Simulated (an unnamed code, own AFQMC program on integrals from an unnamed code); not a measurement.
# AlGeH (singlet): AFQMC on the coupled-cluster ladder at distance Ge1–Al2 = 1.889 Å, cc-pVDZ

How near does AFQMC come to the top of the ladder for AlGeH (singlet)?

Method: cc-pVDZ, frozen cores; program: unnamed code, Gaussian basis, and an in-house AFQMC program on its integrals; all values are calculated.

Plan: PBE (unrestricted); r2SCAN (unrestricted); PBE0 (unrestricted); B3LYP (unrestricted); wB97M-V (unrestricted); B2PLYP (unrestricted); CCSD(T) on RHF; CCSDT(Q) on RHF; Free-projection AFQMC, CISD trial on RHF; UHF; CCSD(T) on UHF; CCSDT(Q) on UHF; Phaseless AFQMC, CISD trial on UHF; Free-projection AFQMC, CISD trial on UHF.

5 further runs of the same task are left out: 5 that didn't finish.

### 1 What is computed

The geometry derives from a PBE0/def2-TZVP stationary point (not a proven minimum). One bond is set to the value named and the two fragments are kept rigid. No spin-orbit coupling is included. The filled d shell of Ge may be among the frozen orbitals whatever the setting's name suggests; the logs give the count.

3 atoms, charge 0, spin multiplicity 1.

Atoms are counted from 1 here; the program's logs count them from 0.

Bond lengths: Ge1–Al2 1.889 Å, Al2–H3 1.597 Å. Angles: Ge1–Al2–H3 180.0°.

### 2 PBE (unrestricted)

File in.yaml:

```yaml
crystal:
  periodic: [false, false, false]
  atoms:
    - {symbol: Ge, position_ang: [0.000000, 0.000000, 1.791787]}
    - {symbol: Al, position_ang: [0.000000, 0.000000, -0.097213]}
    - {symbol: H, position_ang: [0.000000, 0.000000, -1.694575]}
basis:
  gaussian: {orbitals: cc-pVDZ}
magnetization: {spin_polarized: true, initial_magnetization: 0}
hamiltonian: {xc: {name: PBE}}
output: {orbitals: {seedname: orbitals}}
```

Run with:

```console
$ dft run in.yaml --threads 1 --pin off --events-out ev --progress --plain --max-ram 1382MiB
```

The log of the run:

```text
Functional definition: PBE
  name "PBE"
  cite "Perdew, Burke & Ernzerhof, Phys. Rev. Lett. 77, 3865 (1996) doi:10.1103/PhysRevLett.77.3865"
  parent pbe
  parameter kappa = 0.804
  parameter beta = 0.06672455060314922
  exchange = pbe_x(kappa = kappa, mu = beta*pi^2/3)
  correlation = pbe_c(beta = beta)
553 factors; integrals over basis functions are off by at most 9.6e-4 eV
mean field evaluation 1: about -63112.0583 eV, gradient 8.6e0 eV
mean field evaluation 2: about -63112.3772 eV, gradient 7.4e0 eV
mean field evaluation 4: about -63112.8119 eV, gradient 2.3e0 eV
mean field evaluation 8: about -63112.7932 eV, gradient 2.6e0 eV
mean field evaluation 16: about -63112.8711 eV, gradient 2.7e-2 eV
mean field evaluation 32: about -63113.6296 eV, gradient 1.3e-5 eV
mean field evaluation 64: about -63113.6313 eV, gradient 4.5e-2 eV
mean field evaluation 96: about -63112.9250 eV, gradient 1.2e-5 eV
mean field evaluation 128: about -63111.3111 eV, gradient 6.1e-1 eV
mean field evaluation 160: about -63112.8729 eV, gradient 7.6e-2 eV
mean field -63113.62959740 eV, -2319.3831077499 hartree, gradient 6.3e-6 eV, S^2 1.005705; 14 other end points of the search recorded, 0 dependent functions left out
reference -63113.62962872 eV, -2319.3831089008 hartree; 23, 23 occupied and 27, 27 virtual orbitals, 553 factors
Total energy: -63113.62962872 eV, -2319.3831089008 hartree
```

Wall time 14 s (1 thread of Arm Neoverse V1, shared host).

From the report: ⟨S²⟩ of the determinant 1.006 (pure singlet: 0.00). The determinant is far from a pure spin state, so its energy mixes those of several spin states (harmless only where they are near-degenerate, as at dissociation).

### 3 r2SCAN (unrestricted)

in.yaml: that of step 2 with these lines changed.

```diff
@@ -9,3 +9,2 @@
 magnetization: {spin_polarized: true, initial_magnetization: 0}
-hamiltonian: {xc: {name: PBE}}
-output: {orbitals: {seedname: orbitals}}
+hamiltonian: {xc: {name: r2SCAN}}
```

Launched as before.

The log of the run, cut to the lines that bear on the results:

```text
Functional definition: r2SCAN
  name "r2SCAN"
  cite "Furness, Kaplan, Ning, Perdew & Sun, J. Phys. Chem. Lett. 11, 8208 (2020) doi:10.1021/acs.jpclett.0c02405"
  cite "Furness, Kaplan, Ning, Perdew & Sun, J. Phys. Chem. Lett. 11, 9248 (2020) doi:10.1021/acs.jpclett.0c03077"
  parent r2scan
[...]
553 factors; integrals over basis functions are off by at most 9.6e-4 eV
[...]
mean field -63124.91913431 eV, -2319.7979905789 hartree, gradient 1.9e-5 eV, S^2 1.012212; 12 other end points of the search recorded, 0 dependent functions left out
reference -63124.91914658 eV, -2319.7979910297 hartree; 23, 23 occupied and 27, 27 virtual orbitals, 553 factors
Total energy: -63124.91914658 eV, -2319.7979910297 hartree
```

Run time: 32 s. Hardware: 1 thread of Arm Neoverse V1, shared host.

From the report: ⟨S²⟩ of the determinant 1.012 (pure singlet: 0.00). The determinant is far from a pure spin state, so its energy mixes those of several spin states (harmless only where they are near-degenerate, as at dissociation).

### 4 PBE0 (unrestricted)

in.yaml: that of step 3 with these lines changed.

```diff
@@ -9,2 +9,3 @@
 magnetization: {spin_polarized: true, initial_magnetization: 0}
-hamiltonian: {xc: {name: r2SCAN}}
+hamiltonian: {xc: {name: PBE0}}
+output: {orbitals: {seedname: orbitals}}
```

Launched as before.

The log of the run, cut to the lines that bear on the results:

```text
Functional definition: PBE0
  name "PBE0"
  cite "Adamo & Barone, J. Chem. Phys. 110, 6158 (1999) doi:10.1063/1.478522"
  cite "Perdew, Burke & Ernzerhof, Phys. Rev. Lett. 77, 3865 (1996) doi:10.1103/PhysRevLett.77.3865"
  parent pbe
[...]
553 factors; integrals over basis functions are off by at most 9.6e-4 eV
[...]
mean field -63115.74154290 eV, -2319.4607203154 hartree, gradient 5.9e-6 eV, S^2 1.007539; 10 other end points of the search recorded, 0 dependent functions left out
reference -63115.74156629 eV, -2319.4607211749 hartree; 23, 23 occupied and 27, 27 virtual orbitals, 553 factors
Total energy: -63115.74156629 eV, -2319.4607211749 hartree
```

Wall time 13 s (1 thread of Arm Neoverse V1, shared host).

From the report: ⟨S²⟩ of the determinant 1.008 (pure singlet: 0.00). The determinant is far from a pure spin state, so its energy mixes those of several spin states (harmless only where they are near-degenerate, as at dissociation).

### 5 B3LYP (unrestricted)

in.yaml: that of step 4 with these lines changed.

```diff
@@ -9,3 +9,2 @@
 magnetization: {spin_polarized: true, initial_magnetization: 0}
-hamiltonian: {xc: {name: PBE0}}
-output: {orbitals: {seedname: orbitals}}
+hamiltonian: {xc: {name: B3LYP}}
```

The command is unchanged.

The log of the run, cut to the lines that bear on the results:

```text
Functional definition: B3LYP
  name "B3LYP"
  cite "Stephens, Devlin, Chabalowski & Frisch, J. Phys. Chem. 98, 11623 (1994) doi:10.1021/j100096a001"
  cite "Becke, Phys. Rev. A 38, 3098 (1988) doi:10.1103/PhysRevA.38.3098"
  cite "Lee, Yang & Parr, Phys. Rev. B 37, 785 (1988) doi:10.1103/PhysRevB.37.785"
  cite "Vosko, Wilk & Nusair, Can. J. Phys. 58, 1200 (1980) doi:10.1139/p80-159"
[...]
553 factors; integrals over basis functions are off by at most 9.6e-4 eV
[...]
mean field -63127.84356040 eV, -2319.9054612555 hartree, gradient 5.4e-6 eV, S^2 1.004913; 10 other end points of the search recorded, 0 dependent functions left out
reference -63127.84375556 eV, -2319.9054684276 hartree; 23, 23 occupied and 27, 27 virtual orbitals, 553 factors
Total energy: -63127.84375556 eV, -2319.9054684276 hartree
```

Run time: 15 s. Hardware: 1 thread of Arm Neoverse V1, shared host.

From the report: ⟨S²⟩ of the determinant 1.005 (pure singlet: 0.00). The determinant is far from a pure spin state, so its energy mixes those of several spin states (harmless only where they are near-degenerate, as at dissociation).

### 6 wB97M-V (unrestricted)

in.yaml: that of step 5 with these lines changed.

```diff
@@ -9,2 +9,3 @@
 magnetization: {spin_polarized: true, initial_magnetization: 0}
-hamiltonian: {xc: {name: B3LYP}}
+hamiltonian: {xc: {name: wB97M-V}}
+output: {orbitals: {seedname: orbitals}}
```

The command is unchanged.

The log of the run, cut to the lines that bear on the results:

```text
Functional definition: wB97M-V
  name "wB97M-V"
  cite "Mardirossian & Head-Gordon, J. Chem. Phys. 144, 214110 (2016) doi:10.1063/1.4952647"
  cite "Becke, J. Chem. Phys. 107, 8554 (1997) doi:10.1063/1.475007"
  cite "Vydrov & Van Voorhis, J. Chem. Phys. 133, 244103 (2010) doi:10.1063/1.3521275"
  # Of w^i u^j: cxij and so on, Table III.
[...]
  gx(w, u) = 1 - cx + cx01*u + cx10*w
  gss(w, u) = css00 + css04*u^4 + css10*w + css20*w^2 + css43*w^4*u^3
  gos(w, u) = cos00 + cos10*w + (cos20 + cos21*u)*w^2 + (cos60 + cos61*u)*w^6
[...]
      + integral(e_c_pw_mod_opposite_spin*gos(b97_w_opposite, b97_u_opposite)) + vv10(b, c)
553 factors; integrals over basis functions are off by at most 9.6e-4 eV
165 factors; integrals over basis functions are off by at most 1.0e-5 eV
[...]
mean field -63122.36129046 eV, -2319.7039915512 hartree, gradient 1.7e-5 eV, S^2 1.003202; 7 other end points of the search recorded, 0 dependent functions left out
reference -63122.36132534 eV, -2319.7039928330 hartree; 23, 23 occupied and 27, 27 virtual orbitals, 553 factors
Total energy: -63122.36132534 eV, -2319.7039928330 hartree
```

It took 41 s on 1 thread of Arm Neoverse V1, shared host.

From the report: ⟨S²⟩ of the determinant 1.003 (pure singlet: 0.00). The determinant is far from a pure spin state, so its energy mixes those of several spin states (harmless only where they are near-degenerate, as at dissociation).

### 7 B2PLYP (unrestricted)

in.yaml: that of step 6 with these lines changed.

```diff
@@ -9,3 +9,3 @@
 magnetization: {spin_polarized: true, initial_magnetization: 0}
-hamiltonian: {xc: {name: wB97M-V}}
-output: {orbitals: {seedname: orbitals}}
+hamiltonian: {xc: {name: B2PLYP}}
+correlation: {electrons: outside_noble_gas}
```

Launched as before.

The log of the run, cut to the lines that bear on the results:

```text
Functional definition: B2PLYP
  name "B2PLYP"
  cite "Grimme, J. Chem. Phys. 124, 034108 (2006) doi:10.1063/1.2148954"
  cite "Becke, Phys. Rev. A 38, 3098 (1988) doi:10.1103/PhysRevA.38.3098"
  cite "Lee, Yang & Parr, Phys. Rev. B 37, 785 (1988) doi:10.1103/PhysRevB.37.785"
[...]
553 factors; integrals over basis functions are off by at most 9.6e-4 eV
[...]
mean field -63110.19615258 eV, -2319.2569309798 hartree, gradient 8.0e-6 eV, S^2 1.008946; 10 other end points of the search recorded, 0 dependent functions left out
19 core orbitals not correlated: weight in the atoms' cores, before any rotation towards them, 0.999 or more for the frozen orbitals, at most 0.001 for the correlated occupied ones
reference -63110.19627564 eV, -2319.2569355023 hartree; 4, 4 occupied and 27, 27 virtual orbitals, 553 factors
second order -3.68083550 eV of doubles, -0.00000000 eV of singles
Total energy: -63111.19010123 eV, -2319.2934579190 hartree
```

It took 11 s on 1 thread of Arm Neoverse V1, shared host.

From the report: ⟨S²⟩ of the determinant 1.009 (pure singlet: 0.00). The determinant is far from a pure spin state, so its energy mixes those of several spin states (harmless only where they are near-degenerate, as at dissociation).

### 8 CCSD(T) on RHF

in.yaml: that of step 7 with these lines changed.

```diff
@@ -8,4 +8,3 @@
   gaussian: {orbitals: cc-pVDZ}
-magnetization: {spin_polarized: true, initial_magnetization: 0}
-hamiltonian: {xc: {name: B2PLYP}}
-correlation: {electrons: outside_noble_gas}
+magnetization: {spin_polarized: false}
+correlation: {method: ccsd_t, electrons: outside_noble_gas, hamiltonian_folder: ham}
```

Launched as before.

The log of the run, cut to the lines that bear on the results:

```text
Functional definition: HF
  name "HF"
  cite "Fock, Z. Phys. 61, 126 (1930) doi:10.1007/BF01340294"
  parent pbe
[...]
553 factors; integrals over basis functions are off by at most 9.6e-4 eV
[...]
mean field -63066.32575703 eV, -2317.6447236798 hartree, gradient 3.1e-6 eV, S^2 0.000000; 6 other end points of the search recorded, 0 dependent functions left out; unrestricted orbitals would lower it
[...]
determinant -63066.32575703 eV, -2317.6447236798 hartree, with singles and doubles -63070.43163277 eV, -2317.7956118304 hartree
determinant -63064.29005209 eV, -2317.5699129034 hartree, with singles and doubles -63069.08234778 eV, -2317.7460265215 hartree
unrestricted determinant -63067.36016565 eV, -2317.6827374956 hartree, S^2 1.0189
19 core orbitals not correlated: weight in the atoms' cores, before any rotation towards them, 1.000 or more for the frozen orbitals, at most 0.001 for the correlated occupied ones
reference -63066.32575703 eV, -2317.6447236798 hartree; 4, 4 occupied and 27, 27 virtual orbitals, 553 factors
second order -3.18061762 eV of doubles, -0.00000000 eV of singles
cycle   1  -4.10651518 eV  change   -6.4e-4 eV  update   4.0e-3
[...]
cycle  10  -4.11055918 eV  change    3.2e-6 eV  update   4.3e-6
perturbative correction -0.15904950 eV, -0.0058449614 hartree
Total energy: -63070.59536571 eV, -2317.8016289050 hartree
```

Run time: 2.5 s. Hardware: 1 thread of Arm Neoverse V1, shared host.

From the report: correlation -4.2696 eV; T1 0.018; largest double amplitude 0.18.

This run also writes the integrals to the folder ham.

### 9 CCSDT(Q) on RHF

in.yaml: that of step 8 with these lines changed.

```diff
@@ -9,2 +9,2 @@
 magnetization: {spin_polarized: false}
-correlation: {method: ccsd_t, electrons: outside_noble_gas, hamiltonian_folder: ham}
+correlation: {method: ccsdt_q, electrons: outside_noble_gas}
```

The command is unchanged.

The log of the run, cut to the lines that bear on the results:

```text
Functional definition: HF
  name "HF"
  cite "Fock, Z. Phys. 61, 126 (1930) doi:10.1007/BF01340294"
  parent pbe
[...]
938 factors; integrals over basis functions are off by at most 1.7e-7 eV
[...]
mean field -63066.32583120 eV, -2317.6447264055 hartree, gradient 3.0e-6 eV, S^2 0.000000; 5 other end points of the search recorded, 0 dependent functions left out; unrestricted orbitals would lower it
determinant -63066.32583120 eV, -2317.6447264055 hartree, with singles and doubles -63070.43171141 eV, -2317.7956147203 hartree
determinant -63064.29013905 eV, -2317.5699160990 hartree, with singles and doubles -63069.08244117 eV, -2317.7460299534 hartree
unrestricted determinant -63067.36024632 eV, -2317.6827404600 hartree, S^2 1.0189
19 core orbitals not correlated: weight in the atoms' cores, before any rotation towards them, 1.000 or more for the frozen orbitals, at most 0.001 for the correlated occupied ones
reference -63066.32583120 eV, -2317.6447264055 hartree; 4, 4 occupied and 27, 27 virtual orbitals, 938 factors
second order -3.18064354 eV of doubles, -0.00000000 eV of singles
cycle   1  -3.77580939 eV  change   -6.0e-1 eV  update   8.8e-2
[...]
cycle  28  -4.38273323 eV  change   -2.3e-7 eV  update   1.4e-7
perturbative correction -0.05658402 eV, -0.0020794245 hartree
WARN: these amplitudes may be one of several solutions (largest doubles amplitude 0.75, level shift 0.00 eV)
Total energy: -63070.76514846 eV, -2317.8078683057 hartree
```

Run time: 4.8 s. Hardware: 1 thread of Arm Neoverse V1, shared host.

From the report: correlation -4.4393 eV; T1 0.018; largest double amplitude 0.75. The report flags that the cluster equations may have other roots.

### 10 Free-projection AFQMC, CISD trial on RHF (settings varied)

It reads the integrals that the CCSD(T) run on this determinant wrote.

Run with:

```console
$ afqmc ham --method free --trial cisd --walkers 100 --time-step 0.05 --max-blocks 120 --target-error 0.00068 --factor-cut 1e-05 --seed 6015 --times 0.0,0.5,1.0,2.0,3.0,4.0 --taylor-order 8
```

The log of the run:

```text
orbitals 31  electrons 4 4  factors 237 of 553
reference energy -2317.64472368 Eh
CCSD correlation -0.15105989 Eh in 14 cycles, weight of the determinant in the CISD state 0.8431
repeat  energy at the last time / Eh  error
    10  -2317.802770  0.000662
    20  -2317.803433  0.000535
    30  -2317.803019  0.000518
time / (1/Eh)  energy / Eh  error  mean overlap
  0.00  -2317.795654  0.000162  1.1896
  0.50  -2317.799820  0.000207  1.1783
  1.00  -2317.801646  0.000291  1.1766
  2.00  -2317.802973  0.000257  1.1822
  3.00  -2317.803289  0.000391  1.1610
  4.00  -2317.803055  0.000504  1.1907
energy -2317.803055 +/- 0.000504 Eh
```

Energy -63070.6342 ± 0.0137 eV. Caveats: remainder of the start not in the error.

### 11 UHF

in.yaml: that of step 9 with these lines changed.

```diff
@@ -8,3 +8,4 @@
   gaussian: {orbitals: cc-pVDZ}
-magnetization: {spin_polarized: false}
-correlation: {method: ccsdt_q, electrons: outside_noble_gas}
+magnetization: {spin_polarized: true, initial_magnetization: 0}
+hamiltonian: {xc: hf}
+output: {orbitals: {seedname: orbitals}}
```

Run with:

```console
$ dft run in.yaml --threads 1 --pin off --events-out ev --progress --plain --max-ram 1382MiB
```

The log of the run:

```text
Functional definition: HF
  name "HF"
  cite "Fock, Z. Phys. 61, 126 (1930) doi:10.1007/BF01340294"
  parent pbe
  exchange = exact_x
  correlation = 0
553 factors; integrals over basis functions are off by at most 9.6e-4 eV
mean field evaluation 1: about -63065.7993 eV, gradient 5.8e0 eV
mean field evaluation 2: about -63065.8022 eV, gradient 5.8e0 eV
mean field evaluation 4: about -63066.3131 eV, gradient 6.0e-1 eV
mean field evaluation 8: about -63066.3258 eV, gradient 3.2e-3 eV
mean field evaluation 16: about -63067.3509 eV, gradient 5.9e-1 eV
mean field evaluation 32: about -63066.2474 eV, gradient 8.0e-1 eV
mean field evaluation 64: about -63066.7397 eV, gradient 8.4e-1 eV
mean field evaluation 96: about -63066.3192 eV, gradient 6.0e-1 eV
mean field -63067.36016566 eV, -2317.6827374960 hartree, gradient 2.0e-5 eV, S^2 1.018864; 7 other end points of the search recorded, 0 dependent functions left out
reference -63067.36016566 eV, -2317.6827374960 hartree; 23, 23 occupied and 27, 27 virtual orbitals, 553 factors
Total energy: -63067.36016566 eV, -2317.6827374960 hartree
```

It took 2.7 s on 1 thread of Arm Neoverse V1, shared host.

From the report: ⟨S²⟩ of the determinant 1.019 (pure singlet: 0.00). The determinant is far from a pure spin state, so its energy mixes those of several spin states (harmless only where they are near-degenerate, as at dissociation).

### 12 CCSD(T) on UHF

in.yaml: that of step 11 with these lines changed.

```diff
@@ -9,3 +9,2 @@
 magnetization: {spin_polarized: true, initial_magnetization: 0}
-hamiltonian: {xc: hf}
-output: {orbitals: {seedname: orbitals}}
+correlation: {method: ccsd_t, electrons: outside_noble_gas, hamiltonian_folder: ham}
```

Launched as before.

The log of the run, cut to the lines that bear on the results:

```text
Functional definition: HF
  name "HF"
  cite "Fock, Z. Phys. 61, 126 (1930) doi:10.1007/BF01340294"
  parent pbe
[...]
553 factors; integrals over basis functions are off by at most 9.6e-4 eV
[...]
mean field -63067.36016566 eV, -2317.6827374960 hartree, gradient 1.7e-6 eV, S^2 1.018864; 17 other end points of the search recorded, 0 dependent functions left out
determinant -63067.36016566 eV, -2317.6827374960 hartree, with singles and doubles -63071.01967664 eV, -2317.8172220440 hartree
determinant -63066.67528796 eV, -2317.6575687045 hartree, with singles and doubles -63070.39594329 eV, -2317.7943002663 hartree
determinant -63066.32575703 eV, -2317.6447236798 hartree, with singles and doubles -63070.43152253 eV, -2317.7956077790 hartree
determinant -63064.29005209 eV, -2317.5699129034 hartree, with singles and doubles -63069.07747933 eV, -2317.7458476091 hartree
19 core orbitals not correlated: weight in the atoms' cores, before any rotation towards them, 0.999 or more for the frozen orbitals, at most 0.001 for the correlated occupied ones
reference -63067.36016566 eV, -2317.6827374960 hartree; 4, 4 occupied and 27, 27 virtual orbitals, 553 factors
second order -2.81899916 eV of doubles, -0.00000000 eV of singles
cycle   1  -3.66104133 eV  change   -1.5e-3 eV  update   4.5e-3
[...]
cycle   9  -3.67043356 eV  change    1.0e-6 eV  update   4.6e-6
perturbative correction -0.16012863 eV, -0.0058846186 hartree
WARN: the results are in doubt because among natural orbitals full CI differs from the method by +0.765 eV
Total energy: -63071.19072785 eV, -2317.8235080601 hartree
In doubt: among natural orbitals full CI differs from the method by +0.765 eV
```

It took 11 s on 1 thread of Arm Neoverse V1, shared host.

From the report: ⟨S²⟩ of the determinant 1.019 (pure singlet: 0.00); correlation -3.8306 eV; T1 0.018; largest double amplitude 0.18. The determinant is far from a pure spin state, so its energy mixes those of several spin states (harmless only where they are near-degenerate, as at dissociation). Mind the lines of doubt at the end of the log.

This run also writes the integrals to the folder ham.

(Continued in part 2 of 2.)
